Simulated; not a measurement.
**ScAl4As: a trial structure relaxed**

The task: take a trial cell of ScAl4As to zero force and stress.

Method: DFT PBE, scalar-relativistic, plane waves, PAW.

## Step 1: Starting point

It takes space group P6/mmm (No. 191, hexagonal). The conventional cell has a = 3.610 Å, b = 3.610 Å, c = 7.846 Å, α = 90.00°, β = 90.00°, γ = 120.00°. Sc (site symmetry 6/mmm) has 12 Al at 2.89 Å in its first shell of neighbours. Around As (site symmetry 6/mmm) lie 12 Al at 2.83 Å.

As a file:

```
Sc Al As
1.0
     3.61008    0.00000    0.00000
    -1.80504    3.12642    0.00000
     0.00000    0.00000    7.84565
Sc Al As
1 4 1
Direct
  0.00000 0.00000 0.00000
  0.33333 0.66667 0.74444
  0.33333 0.66667 0.25556
  0.66667 0.33333 0.74444
  0.66667 0.33333 0.25556
  0.00000 0.00000 0.50000
```

A structure generator made this guess: species swapped into a database cell of HfTaB4 (P6/mmm, No. 191), with Sc on the Hf sites, As on the Ta sites and Al on the B sites. Its size is a rough estimate.

## Step 2: The guess as it stands, on a coarse mesh

The input, input.yaml:

```yaml
crystal:
  lattice:
    - [3.61008377, 0.0, 0.0]
    - [-1.80504188, 3.12642425, 0.0]
    - [0.0, 0.0, 7.8456482]
  atoms:
    - { symbol: Sc, position: [0.0, 0.0, 0.0] }
    - { symbol: Al, position: [0.33333333, 0.66666667, 0.74444085] }
    - { symbol: Al, position: [0.33333333, 0.66666667, 0.25555915] }
    - { symbol: Al, position: [0.66666667, 0.33333333, 0.74444085] }
    - { symbol: Al, position: [0.66666667, 0.33333333, 0.25555915] }
    - { symbol: As, position: [0.0, 0.0, 0.5] }
basis:
  ecutwfc: 420
kpoints:
  mp_grid: { grid: [6, 6, 2] }
hamiltonian:
  xc: pbe
scf:
  occupations: { method: gaussian, width: 0.1 }
  lower_state_search: "off"
output:
  forces: true
  stress: true
  eigenvalues: true
```

Launch:

```
dft run input.yaml --threads 1 --pin off --max-ram 2560MiB --backend cpu --events-out ev --progress --plain --runs-dir out
```

Standard output, cut to the lines that bear on the results:

```text
[...]
SCF converged after 7 iterations
Free energy (F): -9134.521444 eV
[...]
E sigma→0 (E₀):  -9134.514838 eV
Entropy (-TS):   -0.013212 eV (-2.202 meV/atom)
Fermi energy:    11.340426 eV
[...]
--- Forces (eV/Å), atoms counted from 1 ---
  atom   1  Sc    -0.00000000    -0.00000000     0.00000000
  atom   2  Al    -0.00000000    -0.00000000     0.12499711
  atom   3  Al    -0.00000000    -0.00000000    -0.12499711
  atom   4  Al     0.00000000     0.00000000     0.12499711
  atom   5  Al     0.00000000     0.00000000    -0.12499711
  atom   6  As     0.00000000    -0.00000000     0.00000000
[...]
--- Stress (GPa, compression-positive) ---
       74.149441      -0.000000      -0.000000
       -0.000000      74.149441      -0.000000
       -0.000000      -0.000000       9.513071
  P = ⅓ Tr σ = 52.6040 GPa (526.040 kbar)
--- Band table (eV; the first three rows and the last of 14) ---
  k-point 0: bands = ["-37.5757", "-24.7552", "-24.7363", "-24.7363", "-24.6811", "-24.6811", "-16.3291", "-16.1742", "-16.1742", "-2.4494", "1.1834", "2.9337", "8.3830", "9.3090", "10.8123", "10.8123", "11.4248", "11.4248", "12.4975", "12.4975", "12.9623", "12.9954", "12.9954", [...]
[...]
```

It took 6.4 s on 1 thread of Intel Xeon at 2.50GHz (Skylake/Cascade Lake), shared host; peak memory 0.38 GiB.

The probe gives pressure 52.6 GPa, largest force 0.12 eV/Å, gap on this mesh none (metal). A guess like this is first relaxed loosely on the coarse mesh.

## Step 3: Coarse relaxation

Changes to input.yaml since step 2:

```diff
@@ -25 +25,6 @@
   eigenvalues: true
+relax:
+  adjacent_minimum: "off"
+  f_tol: 0.04
+  max_steps: 70
+  cell: { stress_tol: 0.4 }
```

Launch:

```
dft run input.yaml --threads 1 --pin off --max-ram 2560MiB --backend cpu --events-out ev --progress --plain --runs-dir out
```

Standard output:

```text
Warning: RAYON_NUM_THREADS=1 ignored (pool sized by the plan → 1); use --threads N
Engine: dft, x86_64-unknown-linux-gnu
Pseudopotentials: kind: paw
Pseudopotential: Sc, paw, valence charge 11, recommended cutoff 420 eV (normal), Sc.paw
Pseudopotential: Al, paw, valence charge 3, recommended cutoff 420 eV (normal), Al.paw
Pseudopotential: As, paw, valence charge 15, recommended cutoff 420 eV (normal), As.paw
Functional definition: PBE
  parameter kappa = 0.804
  parameter beta = 0.06672455060314922
  exchange = pbe_x(kappa = kappa, mu = beta*pi^2/3)
  correlation = pbe_c(beta = beta)
Crystal: 6 atoms, lattice volume = 88.551 Å³
Basis set: ecut = 420 eV, 1719 PW (Γ), exchange–correlation on 50×50×108 points (8 copies of the dense FFT grid, shifted against one another)
Bands: 25, of which v1, the nominal top of the filled ones, is band 19 counted from 1 (18 counted from 0)
Symmetry: 24 space group operations
Space group: P6/mmm (ITA 191), of the structure as read, at distance tolerance 4.5e-5 Å
k-points: 14 of 72
Non-local potential: Sc, projectors of the file, l = 0: 3, l = 1: 2, l = 2: 3, l = 3: 1
Non-local potential: Al, projectors of the file, l = 0: 2, l = 1: 2, l = 2: 1
Non-local potential: As, projectors of the file, l = 0: 2, l = 1: 2, l = 2: 3, l = 3: 1
PAW form: soft (Blöchl's): semilocal exchange-correlation on the pseudo side does not see the compensation charge
PAW one-centre angular grid: Sc, 590 points (default); XC on 64 Gauss nodes
PAW one-centre angular grid: Al, 110 points (default); XC on 64 Gauss nodes
PAW one-centre angular grid: As, 590 points (default); XC on 64 Gauss nodes
Initial density: superposition of atomic densities (neutral atoms: chi_scale 0, normalization atom), corrected by the library's trained network
Initial wavefunctions: pseudopotential atomic-orbital guess
Functional: x = pbe(κ = 0.804, μ = 0.2195149727645171), c = pbe(β = 0.06672455060314922)
SCF iter   1: F=—  HF=-9134.541996 eV  |F-HF|=—  |Δ(HF+E_count)|=         —  Δρ=6.59e-3  dr2=1.89e-1  ethr=1.77e-3  ⟨swp⟩=6.1  Hψ=1717  notcnv=0
preconditioner: auto → Kerker (q_TF=auto, 2.369 Å⁻¹)  [metal: Δε(μ)=0.048 eV  Ē_g=6.893 eV  σ=0.100 eV  W_gap=0.26  n_scr=22 (ndim 8)  ℏωp=17.6 eV  f_vac=0.000  D(μ)=2.98/eV (n_scr^D=24)]
SCF iter   2: F=—  HF=-9134.525433 eV  |F-HF|=—  |Δ(HF+E_count)|=   1.66e-2  Δρ=3.37e-3  dr2=3.21e-2  ethr=4.98e-4  ⟨swp⟩=1.6  Hψ=476  notcnv=0  defer=12
SCF iter   3: F=—  HF=-9134.521729 eV  |F-HF|=—  |Δ(HF+E_count)|=   3.70e-3  Δρ=1.14e-3  dr2=2.94e-3  ethr=8.44e-5  ⟨swp⟩=1.8  Hψ=365  notcnv=0  defer=12
SCF iter   4: F=—  HF=-9134.521352 eV  |F-HF|=—  |Δ(HF+E_count)|=   3.77e-4  Δρ=3.12e-4  dr2=1.08e-4  ethr=7.73e-6  ⟨swp⟩=2.6  Hψ=555  notcnv=0  defer=12
SCF iter   5: F=—  HF=-9134.521335 eV  |F-HF|=—  |Δ(HF+E_count)|=   1.72e-5  Δρ=1.25e-4  dr2=1.78e-5  ethr=2.85e-7  ⟨swp⟩=2.1  Hψ=524  notcnv=0  defer=12
SCF iter   6: F=—  HF=-9134.521444 eV  |F-HF|=—  |Δ(HF+E_count)|=   1.10e-4  Δρ=2.84e-5  dr2=1.06e-6  ethr=4.69e-8  ⟨swp⟩=2.0  Hψ=560  notcnv=0  defer=11
SCF iter   7: F=-9134.521444 eV  HF=-9134.521444 eV  |F-HF|=7.83e-8  |Δ(HF+E_count)|=   1.48e-7  Δρ=6.43e-6  dr2=9.29e-8  ethr=2.63e-10  ⟨swp⟩=8.4  Hψ=1533  notcnv=0
SCF 1 converged in 7 iterations: F = -9134.521444 eV  dr2 = 9.29e-8
relax step   1: F+E_penalty+E_count = -9134.52144421 eV  Δ(F+E_penalty+E_count) = +0.000e0 eV  max|allowed force component| = 1.250e-1 eV/Å  Δτ_max = 0.0000 Å  P = +52.604 GPa  Ω = 88.551 Å³  (7 SCF iters, dr2 threshold 1.00e-7 eV, accepted)
Crystal: 6 atoms, lattice volume = 98.015 Å³
Basis set: ecut = 420 eV, 1923 PW (Γ), exchange–correlation on 50×50×108 points (8 copies of the dense FFT grid, shifted against one another)
Initial density: handed on by an earlier stage of this run
Initial wavefunctions: those handed on with the density
SCF iter   1: F=—  HF=-9137.956589 eV  |F-HF|=—  |Δ(HF+E_count)|=         —  Δρ=1.32e-2  dr2=1.43e0  ethr=3.10e-3  ⟨swp⟩=6.5  Hψ=1591  notcnv=0
preconditioner: auto → Kerker (q_TF=auto, 2.330 Å⁻¹)  [metal: Δε(μ)=0.091 eV  Ē_g=6.557 eV  σ=0.100 eV  W_gap=0.47  n_scr=22 (ndim 8)  ℏωp=16.8 eV  f_vac=0.000  D(μ)=3.67/eV (n_scr^D=36)]
SCF iter   2: F=—  HF=-9137.820843 eV  |F-HF|=—  |Δ(HF+E_count)|=   1.36e-1  Δρ=5.99e-3  dr2=3.20e-1  ethr=3.10e-3  ⟨swp⟩=1.9  Hψ=509  notcnv=0  defer=15
SCF iter   3: F=—  HF=-9137.778756 eV  |F-HF|=—  |Δ(HF+E_count)|=   4.21e-2  Δρ=2.02e-3  dr2=2.79e-2  ethr=8.42e-4  ⟨swp⟩=2.0  Hψ=443  notcnv=0  defer=16
SCF iter   4: F=—  HF=-9137.775934 eV  |F-HF|=—  |Δ(HF+E_count)|=   2.82e-3  Δρ=8.68e-4  dr2=1.19e-3  ethr=7.35e-5  ⟨swp⟩=2.1  Hψ=478  notcnv=0  defer=16
SCF iter   5: F=—  HF=-9137.775753 eV  |F-HF|=—  |Δ(HF+E_count)|=   1.81e-4  Δρ=3.28e-4  dr2=2.80e-4  ethr=3.12e-6  ⟨swp⟩=2.0  Hψ=578  notcnv=0  defer=16
SCF iter   6: F=—  HF=-9137.775384 eV  |F-HF|=—  |Δ(HF+E_count)|=   3.69e-4  Δρ=1.75e-4  dr2=4.63e-5  ethr=7.36e-7  ⟨swp⟩=2.1  Hψ=560  notcnv=0  defer=15
SCF iter   7: F=—  HF=-9137.775383 eV  |F-HF|=—  |Δ(HF+E_count)|=   9.19e-7  Δρ=4.28e-5  dr2=5.52e-6  ethr=1.22e-7  ⟨swp⟩=2.0  Hψ=576  notcnv=0  defer=15
SCF iter   8: F=-9137.775379 eV  HF=-9137.775380 eV  |F-HF|=5.50e-7  |Δ(HF+E_count)|=   3.01e-6  Δρ=9.56e-6  dr2=2.17e-7  ethr=1.58e-9  ⟨swp⟩=7.9  Hψ=1824  notcnv=0
SCF 2 converged in 8 iterations: F = -9137.775379 eV  dr2 = 2.17e-7
relax step   2: F+E_penalty+E_count = -9137.77537939 eV  Δ(F+E_penalty+E_count) = -3.254e0 eV  max|allowed force component| = 1.855e-1 eV/Å  Δτ_max = 0.0026 Å  P = +30.449 GPa  Ω = 98.015 Å³  energy of the carried Pulay correction = -3.749e-3 eV  (8 SCF iters, dr2 threshold 6.00e-7 eV, accepted)
Crystal: 6 atoms, lattice volume = 107.213 Å³
Basis set: ecut = 420 eV, 2127 PW (Γ), exchange–correlation on 50×50×108 points (8 copies of the dense FFT grid, shifted against one another)
iter 1 solved again at ethr=1.82e-3 eV; its pass at ethr=3.10e-3 eV (dr2=6.93e-1 eV) is discarded
SCF iter   1: F=—  HF=-9139.896231 eV  |F-HF|=—  |Δ(HF+E_count)|=         —  Δρ=9.95e-3  dr2=6.94e-1  ethr=1.82e-3  ⟨swp⟩=1.0  Hψ=2219  notcnv=0
preconditioner: auto → Resta (q_TF=auto, 2.295 Å⁻¹)  ε∞=7.7  [insulator: Δε(μ)=0.220 eV  Ē_g=6.174 eV  σ=0.100 eV  W_gap=0.63  n_scr=22 (ndim 8)  ℏωp=16.0 eV  f_vac=0.000  D(μ)=2.82/eV (n_scr^D=22)  ε∞_Penn≈7.7]
SCF iter   2: F=—  HF=-9139.815897 eV  |F-HF|=—  |Δ(HF+E_count)|=   8.03e-2  Δρ=5.24e-3  dr2=1.58e-1  ethr=1.82e-3  ⟨swp⟩=1.6  Hψ=365  notcnv=0
SCF iter   3: F=—  HF=-9139.791807 eV  |F-HF|=—  |Δ(HF+E_count)|=   2.41e-2  Δρ=1.07e-3  dr2=2.06e-3  ethr=4.17e-4  ⟨swp⟩=2.3  Hψ=563  notcnv=0  defer=2
SCF iter   4: F=—  HF=-9139.790944 eV  |F-HF|=—  |Δ(HF+E_count)|=   8.64e-4  Δρ=4.92e-4  dr2=3.86e-4  ethr=5.42e-6  ⟨swp⟩=2.0  Hψ=638  notcnv=0  defer=2
SCF iter   5: F=—  HF=-9139.790375 eV  |F-HF|=—  |Δ(HF+E_count)|=   5.69e-4  Δρ=1.94e-4  dr2=6.60e-5  ethr=1.02e-6  ⟨swp⟩=2.1  Hψ=580  notcnv=0  defer=2
SCF iter   6: F=—  HF=-9139.790361 eV  |F-HF|=—  |Δ(HF+E_count)|=   1.38e-5  Δρ=3.99e-5  dr2=2.21e-6  ethr=1.74e-7  ⟨swp⟩=2.0  Hψ=565  notcnv=0  defer=2
SCF iter   7: F=-9139.790361 eV  HF=-9139.790361 eV  |F-HF|=2.32e-8  |Δ(HF+E_count)|=   2.98e-7  Δρ=6.93e-6  dr2=6.98e-8  ethr=1.58e-9  ⟨swp⟩=8.3  Hψ=1794  notcnv=0
the search or the solves at the SCF's close seem to have found levels that the self-consistency loop had missed (the run counts 1). By its estimate they hold under 1e-12 electrons; where the run keeps them, the occupations were computed again with them
SCF 3 converged in 7 iterations: F = -9139.790361 eV  dr2 = 6.98e-8
relax step   3: F+E_penalty+E_count = -9139.79036054 eV  Δ(F+E_penalty+E_count) = -2.015e0 eV  max|allowed force component| = 2.060e-1 eV/Å  Δτ_max = 0.0191 Å  P = +15.465 GPa  Ω = 107.213 Å³  energy of the carried Pulay correction = -7.047e-3 eV  (7 SCF iters, dr2 threshold 6.00e-7 eV, accepted)
[... from here on, the SCF cycles and remarks between the steps are left out ...]
relax step   4: F+E_penalty+E_count = -9140.92952184 eV  Δ(F+E_penalty+E_count) = -1.139e0 eV  max|allowed force component| = 2.160e-1 eV/Å  Δτ_max = 0.0333 Å  P = +6.349 GPa  Ω = 113.757 Å³  energy of the carried Pulay correction = -9.213e-3 eV  (8 SCF iters, dr2 threshold 6.00e-7 eV, accepted)
relax step   5: F+E_penalty+E_count = -9141.48810446 eV  Δ(F+E_penalty+E_count) = -5.586e-1 eV  max|allowed force component| = 7.308e-2 eV/Å  Δτ_max = 0.0538 Å  P = +1.909 GPa  Ω = 115.784 Å³  energy of the carried Pulay correction = -9.856e-3 eV  (7 SCF iters, dr2 threshold 6.00e-7 eV, accepted)
relax step   6: F+E_penalty+E_count = -9141.65039664 eV  Δ(F+E_penalty+E_count) = -1.623e-1 eV  max|allowed force component| = 3.163e-2 eV/Å  Δτ_max = 0.0164 Å  P = +0.581 GPa  Ω = 114.476 Å³  energy of the carried Pulay correction = -9.443e-3 eV  (6 SCF iters, dr2 threshold 6.00e-7 eV, accepted)
relax step   7: F+E_penalty+E_count = -9141.74483868 eV  Δ(F+E_penalty+E_count) = -9.444e-2 eV  max|allowed force component| = 2.987e-1 eV/Å  Δτ_max = 0.0302 Å  P = -0.232 GPa  Ω = 111.918 Å³  energy of the carried Pulay correction = -8.618e-3 eV  (7 SCF iters, dr2 threshold 6.00e-7 eV, accepted)
relax step   8: F+E_penalty+E_count = -9142.03078770 eV  Δ(F+E_penalty+E_count) = -2.859e-1 eV  max|allowed force component| = 4.687e-1 eV/Å  Δτ_max = 0.0756 Å  P = -0.518 GPa  Ω = 108.386 Å³  energy of the carried Pulay correction = -7.445e-3 eV  (7 SCF iters, dr2 threshold 6.00e-7 eV, accepted)
relax step   9: F+E_penalty+E_count = -9142.18591107 eV  Δ(F+E_penalty+E_count) = -1.551e-1 eV  max|allowed force component| = 4.930e-2 eV/Å  Δτ_max = 0.0926 Å  P = +1.101 GPa  Ω = 104.104 Å³  energy of the carried Pulay correction = -5.967e-3 eV  (7 SCF iters, dr2 threshold 6.00e-7 eV, accepted)
relax step  10: F+E_penalty+E_count = -9142.21095216 eV  Δ(F+E_penalty+E_count) = -2.504e-2 eV  max|allowed force component| = 2.471e-3 eV/Å  Δτ_max = 0.0328 Å  P = -0.204 GPa  Ω = 106.785 Å³  energy of the carried Pulay correction = -6.900e-3 eV  (6 SCF iters, dr2 threshold 6.00e-7 eV, accepted)
relax step  11: F+E_penalty+E_count = -9142.22161749 eV  Δ(F+E_penalty+E_count) = -1.067e-2 eV  max|allowed force component| = 2.954e-2 eV/Å  Δτ_max = 0.0075 Å  P = -0.287 GPa  Ω = 106.299 Å³  energy of the carried Pulay correction = -6.733e-3 eV  (6 SCF iters, dr2 threshold 6.00e-7 eV, accepted)
relax step  12: F+E_penalty+E_count = -9142.22251315 eV  Δ(F+E_penalty+E_count) = -8.957e-4 eV  max|allowed force component| = 2.639e-3 eV/Å  Δτ_max = 0.0029 Å  P = +0.019 GPa  Ω = 106.014 Å³  energy of the carried Pulay correction = -6.634e-3 eV  (4 SCF iters, dr2 threshold 6.00e-7 eV, accepted)
relax step  13: F+E_penalty+E_count = -9142.49425850 eV  Δ(F+E_penalty+E_count) = -2.717e-1 eV  max|allowed force component| = 4.496e-4 eV/Å  Δτ_max = 0.0000 Å  P = +2.345 GPa  Ω = 106.014 Å³  stress off target by 3.43e0 GPa  SCF on the basis re-selected at this cell (its energy is not comparable with the rows above)  (7 SCF iters)
relax step  14: F+E_penalty+E_count = -9142.52304699 eV  Δ(F+E_penalty+E_count) = -2.879e-2 eV  max|allowed force component| = 1.517e-2 eV/Å  Δτ_max = 0.0009 Å  P = +0.459 GPa  Ω = 108.298 Å³  energy of the carried Pulay correction = -7.046e-4 eV  (5 SCF iters, dr2 threshold 6.00e-7 eV, accepted)
relax step  15: F+E_penalty+E_count = -9142.52362212 eV  Δ(F+E_penalty+E_count) = -5.751e-4 eV  max|allowed force component| = 2.076e-3 eV/Å  Δτ_max = 0.0030 Å  P = -0.224 GPa  Ω = 109.201 Å³  energy of the carried Pulay correction = -1.020e-3 eV  (5 SCF iters, dr2 threshold 6.00e-7 eV, accepted)
iter 1 solved again at ethr=2.56e-7 eV; its pass at ethr=3.10e-3 eV (dr2=9.72e-5 eV) is discarded
SCF iter   1: F=—  HF=-9142.524702 eV  |F-HF|=—  |Δ(HF+E_count)|=         —  Δρ=3.51e-5  dr2=1.61e-7  ethr=2.56e-7  ⟨swp⟩=2.6  Hψ=2428  notcnv=0
preconditioner: auto → Resta (q_TF=auto, 2.288 Å⁻¹)  ε∞=8.0  [insulator: Δε(μ)=0.204 eV  Ē_g=6.016 eV  σ=0.100 eV  W_gap=0.55  n_scr=22 (ndim 8)  ℏωp=15.9 eV  f_vac=0.000  D(μ)=1.07/eV (n_scr^D=2)  ε∞_Penn≈8.0]
SCF iter   2: F=—  HF=-9142.524677 eV  |F-HF|=—  |Δ(HF+E_count)|=   2.55e-5  Δρ=1.88e-5  dr2=5.55e-8  ethr=4.23e-10  ⟨swp⟩=2.1  Hψ=627  notcnv=0
SCF iter   3: F=—  HF=-9142.524677 eV  |F-HF|=—  |Δ(HF+E_count)|=   3.23e-7  Δρ=6.23e-6  dr2=6.51e-9  ethr=1.46e-10  ⟨swp⟩=2.5  Hψ=537  notcnv=0
SCF iter   4: F=-9142.524677 eV  HF=-9142.524677 eV  |F-HF|=0.00e0  |Δ(HF+E_count)|=   3.50e-8  Δρ=4.70e-7  dr2=1.51e-10  ethr=1.01e-11  ⟨swp⟩=4.5  Hψ=1093  notcnv=0
SCF 16 converged in 4 iterations: F = -9142.524677 eV  dr2 = 1.51e-10
relax step  16: F+E_penalty+E_count = -9142.52467689 eV  Δ(F+E_penalty+E_count) = -1.055e-3 eV  max|allowed force component| = 2.030e-3 eV/Å  Δτ_max = 0.0000 Å  P = -0.224 GPa  Ω = 109.201 Å³  stress off target by 3.01e-1 GPa  SCF on the basis re-selected at this cell (its energy is not comparable with the rows above)  (4 SCF iters)
basis re-selected at this cell: Δ(F+E_penalty+E_count) = -1.055e-3 eV, ΔP = -0.000 GPa vs the last step (what re-selecting the basis moved, of the pressure what is left beyond the Pulay correction that the steps carried, after the strain that the cell walked since its last selection, with what the two solves' SCF thresholds leave and, on support functions, any second-order correction that the steps lacked; it is no measure of the basis error at this ecutwfc). This SCF's stress stands 3.01e-1 GPa from its target on what of the cell is left free (relax.cell.stress_tol is 4.00e-1 GPa) and its largest allowed force component is 2.03e-3 eV/Å (relax.f_tol is 4.00e-2 eV/Å): within both
SCF converged after 4 iterations
Free energy (F): -9142.524677 eV
Harris-Foulkes:  -9142.524677 eV  (|F-HF|=0.00e0)
Internal energy: -9142.519336 eV  (E = F + TS)
E sigma→0 (E₀):  -9142.522007 eV
Entropy (-TS):   -0.005341 eV (-0.890 meV/atom)
Fermi energy:    9.322559 eV
--- Per-component energies (eV) ---
  E_band       = -374.911003
  E_kinetic    = 453.596340
  E_local      = -3174.388547  (includes V_loc(G=0)·N_el)
  E_nonlocal   = -545.053659
  E_hartree    = 1556.885885
  E_xc         = -342.379992
  E_vxc        = -324.071881  (∫ρ·V_xc dr)
  E_paw        = -4660.137327  (= ΣΔE_a)
  E_vpaw       = 101.235509  (= ΣTr[D̂ρ^β])
  E_aug_tail   = 0.000010  (compensation charges beyond the density's cutoff)
  E_ewald      = -2431.042045
  E_smearing   = -0.005341  (= −TS)
  E_closure    = 0.000000  (closes the sum)
  Σ components = -9142.524677   (vs F -9142.524677, Δ=0.00e0)
--- Forces (eV/Å), atoms counted from 1 ---
  atom   1  Sc    -0.00000000     0.00000000     0.00000000
  atom   2  Al    -0.00000000    -0.00000000    -0.00203018
  atom   3  Al    -0.00000000     0.00000000     0.00203018
  atom   4  Al     0.00000000     0.00000000    -0.00203018
  atom   5  Al     0.00000000     0.00000000     0.00203018
  atom   6  As     0.00000000    -0.00000000     0.00000000
  max |Σ_I F_I| component: 6.94e-18 eV/Å
--- Stress (GPa, compression-positive) ---
       -0.300821       0.000000       0.000000
        0.000000      -0.300821       0.000000
        0.000000       0.000000      -0.069944
  P = ⅓ Tr σ = -0.2239 GPa (-2.239 kbar)
--- Band table (eV; the first three rows and the last of 14) ---
  k-point 0: bands = ["-40.6462", "-27.1101", "-27.1101", "-27.0657", "-27.0657", "-27.0547", "-19.3044", "-19.3044", "-19.2769", "-3.4321", "2.1219", "2.4534", "6.0459", "6.0459", "6.0752", "6.8688", "6.8688", "8.0854", "9.0961", "9.0961", "9.6820", "10.2591", "10.2591", "10.5888", "10.5888"]
  k-point 1: bands = ["-40.6461", "-27.1101", "-27.1101", "-27.0657", "-27.0657", "-27.0551", "-19.3043", "-19.3043", "-19.2770", "-3.2460", "0.6437", "4.1385", "5.8813", "5.8813", "6.1486", "7.6265", "7.6265", "7.9908", "7.9908", "8.7493", "8.7512", "9.5523", "10.5556", "10.5556", "10.7442"]
  k-point 2: bands = ["-40.6461", "-27.1101", "-27.1101", "-27.0657", "-27.0657", "-27.0546", "-19.3066", "-19.3049", "-19.2766", "-3.2580", "1.9815", "2.6799", "4.5273", "5.3806", "5.8010", "7.6904", "7.7641", "7.9239", "8.5277", "9.0979", "9.6290", "10.3898", "10.6658", "10.8923", "10.9637"]
  k-point 13: bands = ["-40.6458", "-27.1100", "-27.1100", "-27.0657", "-27.0657", "-27.0550", "-19.3107", "-19.3107", "-19.2753", "-2.2772", "1.8513", "1.8513", "3.4742", "3.4742", "3.9370", "8.6356", "8.7583", "9.1156", "9.1156", "9.6716", "9.6716", "9.9012", "9.9012", "11.9848", "11.9848"]
--- Relaxed structure (14 steps of the walk, 14 accepted, 2 SCFs on fresh bases) ---
  F+E_penalty+E_count = -9142.52467689 eV   max|allowed force component| = 2.030e-3 eV/Å   (the final SCF, on the basis selected at the relaxed cell)
  cell:  # Å, volume = 109.2007 Å³
    - [4.6259359962782165, -3.699062974057641e-9, -2.166947634853381e-18]
    - [-2.312967994935626, 4.006178090907342, 1.0834738159260686e-18]
    - [-4.709339147389294e-18, -1.596143171426308e-33, 5.892445610194526]
  atoms:
    - { symbol: Sc, position: [2.956509565646778e-34, 3.6586693786026354e-34, 2.211064569498294e-19] }
    - { symbol: Al, position: [0.3333333333333333, 0.6666666666666667, 0.7327474798812446] }
    - { symbol: Al, position: [0.3333333333333333, 0.6666666666666667, 0.2672525201187552] }
    - { symbol: Al, position: [0.6666666666666666, 0.3333333333333333, 0.7327474798812446] }
    - { symbol: Al, position: [0.6666666666666666, 0.3333333333333333, 0.2672525201187552] }
    - { symbol: As, position: [0.0, -5.315284074355065e-35, 0.49999999999999994] }
```

Wall time 1.8 min (1 thread of Intel Xeon at 2.50GHz (Skylake/Cascade Lake), shared host); peak memory 0.42 GiB.

The steps of the relaxation:

```csv
step,E - E(step 1) (eV/cell),largest force component (eV/Å),pressure (GPa),volume (Å³)
1,0.0000,0.1250,52.60,88.55
2,-3.2539,0.1855,30.45,98.01
3,-5.2689,0.2060,15.46,107.21
4,-6.4081,0.2160,6.35,113.76
5,-6.9667,0.0731,1.91,115.78
6,-7.1290,0.0316,0.58,114.48
7,-7.2234,0.2987,-0.23,111.92
8,-7.5093,0.4687,-0.52,108.39
9,-7.6645,0.0493,1.10,104.10
10,-7.6895,0.0025,-0.20,106.79
11,-7.7002,0.0295,-0.29,106.30
12,-7.7011,0.0026,0.02,106.01
13,-7.9728,0.0004,2.35,106.01
14,-8.0016,0.0152,0.46,108.30
15,-8.0022,0.0021,-0.22,109.20
16,-8.0032,0.0020,-0.22,109.20
```

Step 1 is the start. Steps 13, 16 each repeat the geometry before them on a plane-wave basis chosen anew, so the energy can jump there without any move.

|  | before | after | change |
| --- | --- | --- | --- |
| a (Å) | 3.610 | 4.626 | +28.1 % |
| b (Å) | 3.610 | 4.626 | +28.1 % |
| c (Å) | 7.846 | 5.892 | -24.9 % |
| volume (Å³/atom) | 14.76 | 18.20 | +23.3 % |
| shortest distance (Å) | 2.084 | 2.671 | +28.1 % |
| space group (0.01 Å) | P6/mmm | P6/mmm | same |

Forces and stress were held to the start's 24 operations: a distortion of lower symmetry was not tested.

(Continued in part 2 of 4.)
